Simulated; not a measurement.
# LaOs2 (P6_3/mmc): melt, quench and glass, part 2 of 4

What does a liquid and a glass of the formula of LaOs2 (P6_3/mmc) look like? Random packing, a short run at 2040 K, a quench and a relaxation.

DFT PBEsol, scalar-relativistic, plane waves, PAW. Earlier steps stand in the parts before.

### 7 Positions and forces

Extended XYZ, with forces in eV/Å:

```xyz
24
Lattice="8.019 0.000 0.000 0.000 8.019 0.000 0.000 0.000 8.019" Properties=species:S:1:pos:R:3:forces:R:3 pbc="T T T" time_fs=180.0 T=1768 dE=4.0036
La    0.938    0.678    6.153    0.353    0.495    0.917
La    3.348    4.151    5.428    0.495   -1.093   -0.628
La    1.198    5.459    7.108   -1.674   -0.142    1.324
La    6.232    6.680    4.919   -1.882    1.020   -1.192
La    3.292    7.591    3.376    0.272    0.617   -0.189
La    5.982    2.455    4.755    0.238   -0.338    0.212
La    2.417    1.731    0.695   -2.246   -1.698    0.097
La    0.018    4.294    2.250    0.511   -1.300   -1.510
Os    5.368    5.065    1.654   -1.958   -2.611   -2.406
Os    5.491    7.311    8.040   -1.771    0.326    0.256
Os    5.012    2.531    0.565    0.400    1.269   -0.750
Os    5.982    5.265    7.000    0.565   -2.702    0.739
Os    0.099    0.892    3.083    0.601   -1.047   -0.260
Os    0.687    6.613    4.317    1.717   -0.055   -2.774
Os    8.260    4.248    5.150    0.302   -1.113    0.296
Os    3.280    6.003    0.963   -0.414    0.469   -0.735
Os    6.906    1.095    0.816    0.369   -0.355    0.568
Os    4.089    1.060    6.552    0.523    0.314    0.335
Os    1.581    2.596    3.815    0.471    0.285   -0.089
Os    3.269    3.711    2.153    0.589    0.345    1.635
Os    6.776    6.821    2.134    2.137    3.840    1.638
Os    3.696    6.622    6.134   -0.296    1.647    1.563
Os    7.214    3.191    7.558    0.778   -0.005   -0.950
Os    1.092    6.894    1.218   -0.080    1.832    1.904
24
Lattice="8.019 0.000 0.000 0.000 8.019 0.000 0.000 0.000 8.019" Properties=species:S:1:pos:R:3:forces:R:3 pbc="T T T" time_fs=360.0 T=2036 dE=4.4025
La    0.559    0.667    6.231    0.954    0.712    0.747
La    3.492    4.063    5.067   -0.187    0.145    0.443
La    1.296    5.480    6.929   -1.610   -1.517    1.545
La    6.380    7.183    5.021   -2.396   -0.779    0.814
La    3.513    7.736    3.444   -0.120    0.477    0.674
La    6.232    2.620    4.155   -1.148   -0.981   -0.050
La    2.192    1.183    0.583    1.153    1.426   -0.288
La    0.092    3.971    1.984    0.396    1.592   -1.821
Os    5.142    4.853    1.793   -1.021    0.217   -1.107
Os    5.805    7.366    8.110   -0.999   -0.669   -0.640
Os    5.002    2.756    0.327    1.751    0.403   -1.335
Os    6.049    5.167    7.165   -1.069   -1.787    0.718
Os    0.331    0.716    2.771   -2.073   -0.991    2.168
Os    0.755    6.716    4.342    2.185   -1.040   -1.977
Os    8.214    4.183    4.963    0.128    0.365   -0.220
Os    3.368    6.205    0.818    1.186   -0.117    0.199
Os    6.955    1.226    0.934   -0.627    1.684   -1.962
Os    4.224    1.030    6.526    0.575    1.596    1.347
Os    1.546    2.358    3.824    1.124    1.552    1.349
Os    3.448    3.147    2.520    0.853    0.025   -0.584
Os    6.327    6.941    2.465    1.382   -0.339   -0.723
Os    3.537    6.786    6.496    0.962    0.404   -1.099
Os    7.378    3.061    7.091   -0.191   -0.897    0.767
Os    1.205    6.821    1.482   -1.207   -1.481    1.035
24
Lattice="8.019 0.000 0.000 0.000 8.019 0.000 0.000 0.000 8.019" Properties=species:S:1:pos:R:3:forces:R:3 pbc="T T T" time_fs=540.0 T=2143 dE=5.5035
La    0.877    0.257    5.941    1.722    2.299    0.810
La    3.529    4.307    5.139    0.412    0.172   -0.544
La    1.268    5.555    7.140   -0.218   -0.884    1.634
La    6.274    7.411    5.458   -1.020   -0.594   -1.732
La    3.468    7.880    3.526    0.149   -0.154   -0.867
La    5.954    2.587    4.307    1.523   -0.619    1.158
La    2.462    1.569    0.542   -2.164   -0.272    1.845
La   -0.289    3.887    1.895    2.665    0.467    0.324
Os    5.349    4.868    1.784   -1.122    1.537   -1.322
Os    5.201    7.230    8.318    0.331   -0.314    0.357
Os    5.390    2.916    0.183   -1.972    1.177    1.131
Os    6.291    5.349    7.122   -1.835   -1.383    1.683
Os   -0.060    0.992    2.988    2.783    0.304    1.497
Os    0.887    6.333    4.113   -0.745    1.099   -0.519
Os    8.478    4.225    5.066   -1.399   -1.132   -0.303
Os    3.127    6.003    1.091   -1.027    1.021    0.730
Os    6.746    1.026    0.896    0.204   -0.536   -1.098
Os    4.194    1.228    7.009   -0.241   -1.442   -3.245
Os    1.811    2.557    3.965   -0.957   -1.415   -0.621
Os    3.924    3.162    2.631   -2.572   -0.399   -0.080
Os    6.480    7.001    2.474   -0.444    0.385    0.219
Os    3.643    6.551    6.203    0.695    2.060    1.235
Os    7.363    2.956    7.086    3.246   -0.859   -2.017
Os    0.815    6.912    1.643    1.984   -0.519   -0.276
24
Lattice="8.019 0.000 0.000 0.000 8.019 0.000 0.000 0.000 8.019" Properties=species:S:1:pos:R:3:forces:R:3 pbc="T T T" time_fs=720.0 T=1375 dE=5.4722
La    1.134    0.851    6.075    0.911   -1.090   -0.106
La    3.333    4.639    5.050    0.821   -0.725   -0.513
La    0.849    5.435    7.179    1.481    1.091    2.685
La    6.356    7.186    5.330   -0.354    0.408    0.359
La    3.568    7.533    3.572    0.812    1.656   -0.118
La    5.994    2.629    4.612   -0.267   -1.035    0.644
La    2.258    1.481    0.827    0.917    0.936    0.496
La   -0.112    4.269    2.587   -0.573    0.214   -5.054
Os    5.103    4.987    1.597    0.271   -3.116    0.549
Os    5.183    7.236    8.683    0.357    1.153   -2.211
Os    5.583    2.867    0.319   -3.367    0.367   -0.659
Os    6.314    4.882    7.111   -2.486    0.520    0.877
Os    0.179    0.884    3.030    0.723    1.413    1.131
Os    1.074    6.872    4.299   -1.393   -1.242   -0.019
Os    8.171    4.486    5.052   -0.348    0.505    2.423
Os    2.933    5.822    1.374   -1.112    0.292   -0.684
Os    6.823    1.021    0.845    2.755   -2.751    2.530
Os    4.294    1.202    6.871   -0.064   -0.928    0.395
Os    1.543    2.838    4.015    1.822   -3.159   -1.611
Os    3.960    2.755    2.682   -0.316    1.576   -0.017
Os    6.578    6.852    2.570    0.112    1.194    0.230
Os    3.650    6.669    6.899   -0.180    1.032   -0.668
Os    7.812    2.577    7.213   -1.079    2.510   -0.751
Os    0.864    7.087    1.487    0.559   -0.823    0.090
```

### 8 The quench, with velocities drawn anew

input.yaml

```yaml
crystal:
  lattice:
    - [8.0186783188, 0.0, 0.0]
    - [0.0, 8.0186783188, 0.0]
    - [0.0, 0.0, 8.0186783188]
  atoms:
    - { symbol: La, position: [0.1413725768, 0.1061121111, 0.7576176415] }
    - { symbol: La, position: [0.4156950831, 0.5784821742, 0.6297794913] }
    - { symbol: La, position: [0.1058602679, 0.6778275096, 0.8952758146] }
    - { symbol: La, position: [0.7926915981, 0.896147038, 0.6646639144] }
    - { symbol: La, position: [0.4449401162, 0.9394096417, 0.4455116943] }
    - { symbol: La, position: [0.7475329814, 0.3278669928, 0.5751409323] }
    - { symbol: La, position: [0.281606818, 0.184667708, 0.1031930496] }
    - { symbol: La, position: [0.9860092637, 0.5323822676, 0.3226228246] }
    - { symbol: Os, position: [0.6364484662, 0.6218886315, 0.1991945606] }
    - { symbol: Os, position: [0.6463808883, 0.9024101462, 0.0828669032] }
    - { symbol: Os, position: [0.6962342228, 0.3575782529, 0.0397293246] }
    - { symbol: Os, position: [0.7873647486, 0.608856858, 0.8867656511] }
    - { symbol: Os, position: [0.0223131849, 0.1102782995, 0.3778716741] }
    - { symbol: Os, position: [0.1339190692, 0.8569366791, 0.5361275255] }
    - { symbol: Os, position: [0.0189878743, 0.5594004995, 0.630049406] }
    - { symbol: Os, position: [0.3657135298, 0.7260602423, 0.1713576115] }
    - { symbol: Os, position: [0.8509051089, 0.1272701748, 0.1053810456] }
    - { symbol: Os, position: [0.5355467091, 0.1498728661, 0.856910049] }
    - { symbol: Os, position: [0.1923742039, 0.3539282219, 0.5007607576] }
    - { symbol: Os, position: [0.493862206, 0.3435313012, 0.3344138344] }
    - { symbol: Os, position: [0.8202937958, 0.8545442164, 0.3204777525] }
    - { symbol: Os, position: [0.4552124284, 0.8316562212, 0.8603392597] }
    - { symbol: Os, position: [0.9741798197, 0.3213745026, 0.8995561581] }
    - { symbol: Os, position: [0.107771787, 0.8837532585, 0.1854570421] }
basis:
  ecutwfc: 420
kpoints:
  mp_grid: { grid: [1, 1, 1] }
hamiltonian:
  xc: pbesol
scf:
  occupations: { method: gaussian, width: 0.1 }
  convergence: { dr2_threshold: 1.0e-06 }
output:
  forces: true
  stress: true
  eigenvalues: true
md:
  timestep: 3.0
  n_steps: 240
  ensemble: nvt_langevin
  friction: 0.04
  temperature: 2040
  initial_velocities: maxwell_boltzmann
  seed: 920184
  temperature_schedule: [{ n_steps: 240, end_temperature: 300 }]
```

The run is started by

```sh
$ dft run input.yaml --threads 8 --pin off --max-ram 14336MiB --backend cpu --events-out ev --progress --plain --runs-dir out
```

Log, shortened:

```text
Warning: md: disabling space-group detection — thermal motion breaks the input geometry's symmetry, so no spatial operation reduces the k-mesh or symmetrises the density; time reversal is kept, so that k and −k are solved as one point where they differ and the mesh holds both, and exact [...]
Warning: scf.convergence.dr2_threshold = 1e-6 eV is looser than this run's default, which is 1e-7 eV or tighter. The error in the forces grows as the threshold's square root, so leave the key out unless less accurate forces are enough
Warning: output.stress: scf.convergence.dr2_threshold = 1e-6 eV is looser than the 2.4e-9 eV advised for a printed stress (1e-10 eV for each atom of the cell: 24). What an SCF threshold leaves in a stress goes as its square root, and in the free energy as the threshold itself, and one [...]
Warning: RAYON_NUM_THREADS=8 ignored (pool sized by the plan → 8); use --threads N
[...]
md step     0: t =     0.00 fs  T =  1955.0 K (target 2040.0 K)  F+E_penalty+E_count = -229288.94836639 eV  E_kin = 6.064879 eV  P_inst = 4.2618 GPa  (8 SCF iters)
[...]
md step    11: t =    33.00 fs  T =  1905.7 K (target 1963.9 K)  F+E_penalty+E_count = -229289.83230587 eV  E_kin = 5.911832 eV  P_inst = 5.2086 GPa  (6 SCF iters)
[...]
md step    22: t =    66.00 fs  T =  2257.5 K (target 1884.1 K)  F+E_penalty+E_count = -229289.11330501 eV  E_kin = 7.003189 eV  P_inst = 5.4164 GPa  (5 SCF iters)
[...]
md step    33: t =    99.00 fs  T =  1833.3 K (target 1804.4 K)  F+E_penalty+E_count = -229288.85000275 eV  E_kin = 5.687252 eV  P_inst = 5.5662 GPa  (5 SCF iters)
[...]
md step    43: t =   129.00 fs  T =  1484.5 K (target 1731.9 K)  F+E_penalty+E_count = -229291.40951390 eV  E_kin = 4.605313 eV  P_inst = 2.3846 GPa  (5 SCF iters)
md step    44: t =   132.00 fs  T =  1774.7 K (target 1724.6 K)  F+E_penalty+E_count = -229291.46173634 eV  E_kin = 5.505545 eV  P_inst = 2.5488 GPa  (6 SCF iters)
```

### 9 The log goes on: quench, thermostat set-point from 2040 to 300 K

Output, continued, shortened:

```text
md step    45: t =   135.00 fs  T =  1688.0 K (target 1717.4 K)  F+E_penalty+E_count = -229291.46812717 eV  E_kin = 5.236533 eV  P_inst = 2.4728 GPa  (5 SCF iters)
[...]
md step    74: t =   222.00 fs  T =  1169.4 K (target 1507.1 K)  F+E_penalty+E_count = -229291.60044041 eV  E_kin = 3.627639 eV  P_inst = -0.6303 GPa  (5 SCF iters)
[...]
md step   161: t =   483.00 fs  T =   927.2 K (target 876.4 K)  F+E_penalty+E_count = -229290.58280175 eV  E_kin = 2.876334 eV  P_inst = 2.0925 GPa  (5 SCF iters)
md step   162: t =   486.00 fs  T =  1075.1 K (target 869.1 K)  F+E_penalty+E_count = -229290.72364862 eV  E_kin = 3.335282 eV  P_inst = 2.0122 GPa  (5 SCF iters)
md step   163: t =   489.00 fs  T =  1290.7 K (target 861.9 K)  F+E_penalty+E_count = -229290.91140009 eV  E_kin = 4.003992 eV  P_inst = 1.9230 GPa  (5 SCF iters)
```

### 10 The log goes on: quench, thermostat set-point from 2040 to 300 K

Output, continued, shortened:

```text
md step   164: t =   492.00 fs  T =  1270.8 K (target 854.6 K)  F+E_penalty+E_count = -229291.08915717 eV  E_kin = 3.942184 eV  P_inst = 1.6979 GPa  (5 SCF iters)
[...]
md step   183: t =   549.00 fs  T =   859.5 K (target 716.9 K)  F+E_penalty+E_count = -229292.84052020 eV  E_kin = 2.666386 eV  P_inst = -1.5594 GPa  (5 SCF iters)
[...]
  atom   7  La     0.42890371    -0.14219595     0.01282422
  atom   8  La     0.20624640     0.92992084    -0.82943172
[...]
--- Stress (GPa, compression-positive) ---
       -2.762035       1.014491       2.266276
        1.014491      -6.931565       0.533172
        2.266276       0.533172      -3.086499
  P = ⅓ Tr σ = -4.2600 GPa (-42.600 kbar)
--- Band table (eV) ---
[...]
--- MD trajectory: 240 steps, t = 0.0 → 720.0 fs ---
  final state: T = 424.9 K   F+E_penalty+E_count = -229294.84973859 eV   E_kin = 1.318072 eV
```

Run time: 7.1 min. Hardware: 8 threads of Arm Neoverse V1, shared host; peak memory 0.77 GiB.

### 11 What the atoms did

The trajectory, every 18 steps (energies from step 0); msd is the mean square displacement from the start, the centre of mass held:

```tsv
time (fs)	T (K)	potential energy change (meV/atom)	pressure (GPa)	msd La (Å²)	msd Os (Å²)
0.0	1955	0.0	4.3	0.000	0.000
54.0	1664	-33.4	4.2	0.066	0.034
108.0	1685	-39.7	4.2	0.178	0.065
162.0	1187	-101.2	2.2	0.207	0.079
216.0	1482	-108.7	0.0	0.236	0.105
270.0	1194	-101.3	-1.4	0.259	0.129
324.0	1253	-74.3	0.0	0.277	0.158
378.0	1057	-51.5	3.9	0.243	0.193
432.0	1197	-67.0	2.4	0.265	0.209
486.0	1075	-74.0	2.0	0.245	0.229
540.0	977	-151.5	-1.3	0.240	0.223
594.0	694	-196.2	-1.6	0.247	0.232
648.0	604	-212.6	-2.4	0.228	0.228
702.0	375	-235.7	-3.5	0.248	0.253
720.0	425	-245.9	-4.0	0.254	0.257
```

time (fs), T (K) and a bar:
```
      0.0       1955 #########################
     30.0       2260 ##############################
     63.0       2274 ##############################
     93.0       2151 ############################
    126.0       1801 ######################
    156.0       1249 ##############
    189.0       1570 ###################
    219.0       1321 ###############
    249.0       1591 ###################
    282.0        989 ##########
    312.0       1184 #############
    345.0       1008 ##########
    375.0       1072 ###########
    408.0       1059 ###########
    438.0       1086 ###########
    471.0        828 #######
    501.0       1184 #############
    531.0        925 #########
    564.0        632 ####
    594.0        694 #####
    627.0        493 ##
    657.0        529 ##
    690.0        386 
    720.0        425 #
```

Pair distribution over the second half of the run:

```tsv
r (Å)	g Os–Os	g La–Os	g La–La
0.68	0.00	0.00	0.00
0.84	0.00	0.00	0.00
1.00	0.00	0.00	0.00
1.16	0.00	0.00	0.00
1.32	0.00	0.00	0.00
1.48	0.00	0.00	0.00
1.64	0.00	0.00	0.00
1.80	0.00	0.00	0.00
1.96	0.00	0.00	0.00
2.12	0.00	0.00	0.00
2.28	0.91	0.00	0.00
2.44	3.60	0.19	0.00
2.60	3.54	0.72	0.00
2.76	2.02	1.27	0.38
2.92	0.89	2.10	0.55
3.08	0.81	2.38	0.62
3.24	0.56	2.44	2.23
3.40	0.49	1.94	2.94
3.56	0.38	1.24	2.67
3.72	0.55	1.26	2.21
3.88	0.44	0.82	1.20
```

First peaks of g(r) (not always the tallest), and, where a minimum follows, the mean number of second-named atoms round a first-named one up to the next minimum:

```tsv
pair	peak (Å)	height	minimum (Å)	neighbours
Os–Os	2.52	3.9	3.56	5.6
La–Os	3.24	2.4	-	-
La–La	3.48	3.0	-	-
```

### 12 Frames from the trajectory

Positions (Å) and forces (eV/Å):

```xyz
24
Lattice="8.019 0.000 0.000 0.000 8.019 0.000 0.000 0.000 8.019" Properties=species:S:1:pos:R:3:forces:R:3 pbc="T T T" time_fs=180.0 T=1417 dE=-2.6569
La    1.057    0.876    5.943    0.678    0.932    1.292
La    3.362    4.428    5.343    1.280   -0.512   -0.215
La    0.848    5.759    6.963   -1.255    0.413    3.213
La    6.218    7.218    5.791    0.497    0.003   -0.223
La    3.527    7.782    3.712    1.329    0.607   -1.128
La    6.136    2.539    4.766   -0.493   -0.861   -0.875
La    2.535    1.137    0.888   -0.354    0.625   -0.060
La    8.134    3.911    1.866   -0.524    0.001   -0.689
Os    4.924    4.937    1.742    1.726   -2.441    0.574
Os    5.314    7.053    0.691    1.350    1.352   -0.732
Os    5.327    2.658    0.379    0.540   -1.092    1.559
Os    5.981    4.621    7.071   -0.234    1.260    1.285
Os    0.458    0.603    3.125   -0.840    2.881    1.110
Os    1.024    6.598    4.307   -0.235   -0.645   -0.860
Os    0.230    4.397    5.055   -1.869   -0.886   -1.196
Os    2.932    5.862    1.084   -1.700    1.720   -0.435
Os    7.038    0.874    1.134   -0.803    0.339   -1.536
Os    4.146    1.136    6.778   -0.106    0.478    0.174
Os    1.713    2.771    3.896   -0.652   -1.420   -0.809
Os    3.866    2.957    2.830    0.732   -0.091   -1.077
Os    6.643    6.595    2.902   -0.481    0.126   -0.524
Os    3.412    6.817    6.775    1.182   -0.874   -0.049
Os    7.655    2.780    7.164   -0.632   -0.858    1.321
Os    0.729    6.819    1.486    0.864   -1.055   -0.121
24
Lattice="8.019 0.000 0.000 0.000 8.019 0.000 0.000 0.000 8.019" Properties=species:S:1:pos:R:3:forces:R:3 pbc="T T T" time_fs=360.0 T=1478 dE=-2.0871
La    1.060    0.872    5.941    0.691   -0.099    0.703
La    3.904    4.533    5.117   -1.480   -0.837   -0.788
La    0.763    5.470    7.167   -0.980   -0.639   -1.145
La    6.254    6.957    5.651    0.484    0.651    0.823
La    3.639    7.896    4.026    0.288    0.379   -1.525
La    6.097    2.238    4.832   -0.220   -0.275   -0.868
La    2.215    1.260    0.853    0.244    0.147    0.862
La    8.199    3.808    1.857   -0.860    0.762   -0.662
Os    5.022    5.042    1.902   -1.286    0.568    0.230
Os    5.556    7.137    0.834   -0.561   -1.099   -1.765
Os    5.311    2.812    0.681   -0.174   -2.894    0.339
Os    5.700    4.499    7.069    1.078    2.217    0.955
Os    0.402    0.671    3.160    0.455    0.020    0.802
Os    1.140    6.443    4.129   -0.991   -0.280   -0.030
Os    0.104    4.204    4.798   -0.946    1.676    1.636
Os    2.766    5.862    0.965    0.743    0.100    2.891
Os    7.011    0.961    1.236   -0.460    0.674   -1.293
Os    3.957    1.186    7.101    1.467    0.043   -0.731
Os    1.659    2.716    3.899    1.251   -0.237   -0.334
Os    3.788    3.021    2.603   -0.804   -0.700    0.762
Os    6.683    6.565    3.154   -0.325   -0.890    0.679
Os    3.347    6.842    7.028    2.113    0.598   -1.686
Os    7.490    2.621    7.323   -0.958   -0.128   -0.083
Os    0.446    6.731    1.503    1.232    0.241    0.230
24
Lattice="8.019 0.000 0.000 0.000 8.019 0.000 0.000 0.000 8.019" Properties=species:S:1:pos:R:3:forces:R:3 pbc="T T T" time_fs=540.0 T=977 dE=-3.6366
La    1.006    1.070    6.239    1.038   -0.261   -0.415
La    3.632    4.449    5.236    0.013    0.019   -0.539
La    0.791    5.280    7.029    0.463    0.374    0.064
La    6.341    7.043    5.805   -0.640    0.576   -0.521
La    3.423    8.067    3.647    0.947   -0.222   -0.182
La    6.040    2.312    4.630    0.092   -0.346   -1.317
La    2.124    1.464    0.833    0.502   -0.463   -0.051
La    8.183    3.895    1.782   -1.140    0.485    0.399
Os    4.978    4.919    1.800    0.972   -0.203    0.794
Os    5.483    7.011    0.721   -0.118    0.221   -1.189
Os    5.313    2.388    0.767   -1.535    2.093    0.246
Os    5.439    4.633    7.303    1.011   -0.472    1.093
Os    0.506    0.824    3.231    0.444   -1.725   -0.108
Os    1.366    6.249    3.910   -1.766    0.924   -1.165
Os   -0.153    4.541    4.857   -0.510   -1.182    0.024
Os    2.690    5.868    1.179    2.404    0.380    0.314
Os    6.984    0.858    1.274    0.322   -0.230   -0.146
Os    4.096    1.289    6.970    0.414   -0.177   -0.764
Os    1.662    2.785    3.926   -1.411    1.124    0.599
Os    3.710    3.069    2.575   -0.751   -0.389    0.687
Os    6.707    6.711    3.060    0.357   -0.650    0.172
Os    3.432    7.002    7.034    0.547   -0.316    0.154
Os    7.326    2.735    7.086   -1.042    0.248    0.676
Os    0.597    6.877    1.367   -0.615    0.192    1.174
24
Lattice="8.019 0.000 0.000 0.000 8.019 0.000 0.000 0.000 8.019" Properties=species:S:1:pos:R:3:forces:R:3 pbc="T T T" time_fs=720.0 T=425 dE=-5.9014
La    1.036    0.981    6.207    0.623    0.306   -0.119
La    3.804    4.498    4.982    0.351   -0.131    0.546
La    0.954    5.270    7.100    0.145   -0.425   -0.174
La    6.316    7.088    5.758    0.307    0.344    0.129
La    3.730    8.043    3.608   -0.380   -0.098   -0.137
La    6.184    2.199    4.330   -0.608   -0.163   -0.432
La    2.278    1.420    0.757    0.429   -0.142    0.013
La    7.943    3.812    1.811    0.206    0.930   -0.829
Os    5.209    4.911    1.824   -0.116    0.645    0.841
Os    5.442    7.093    0.639   -0.328   -0.363    0.834
Os    5.205    2.480    0.875    0.304    0.254   -0.958
Os    5.587    4.718    7.457    0.364   -0.807   -0.967
Os    0.512    0.777    3.216    0.678   -0.887   -0.682
Os    1.265    6.178    3.691   -0.621    0.358   -0.203
Os   -0.323    4.462    4.934    0.100   -0.021    0.284
Os    2.904    5.853    1.481    0.602    0.376    0.453
Os    7.014    0.873    1.169   -1.129   -0.711   -0.440
Os    4.304    1.180    6.625    0.045   -0.005    1.163
Os    1.390    2.863    3.881    0.405    0.263    1.290
Os    3.527    3.242    2.569   -1.302    0.480    0.116
Os    6.778    6.655    3.165    0.189   -0.386   -1.020
Os    3.429    6.981    7.016    0.810   -0.017    0.170
Os    7.287    2.654    7.134   -1.024    0.623    0.155
Os    0.696    6.948    1.361   -0.050   -0.424   -0.031
```

[end of part 2 of 4]
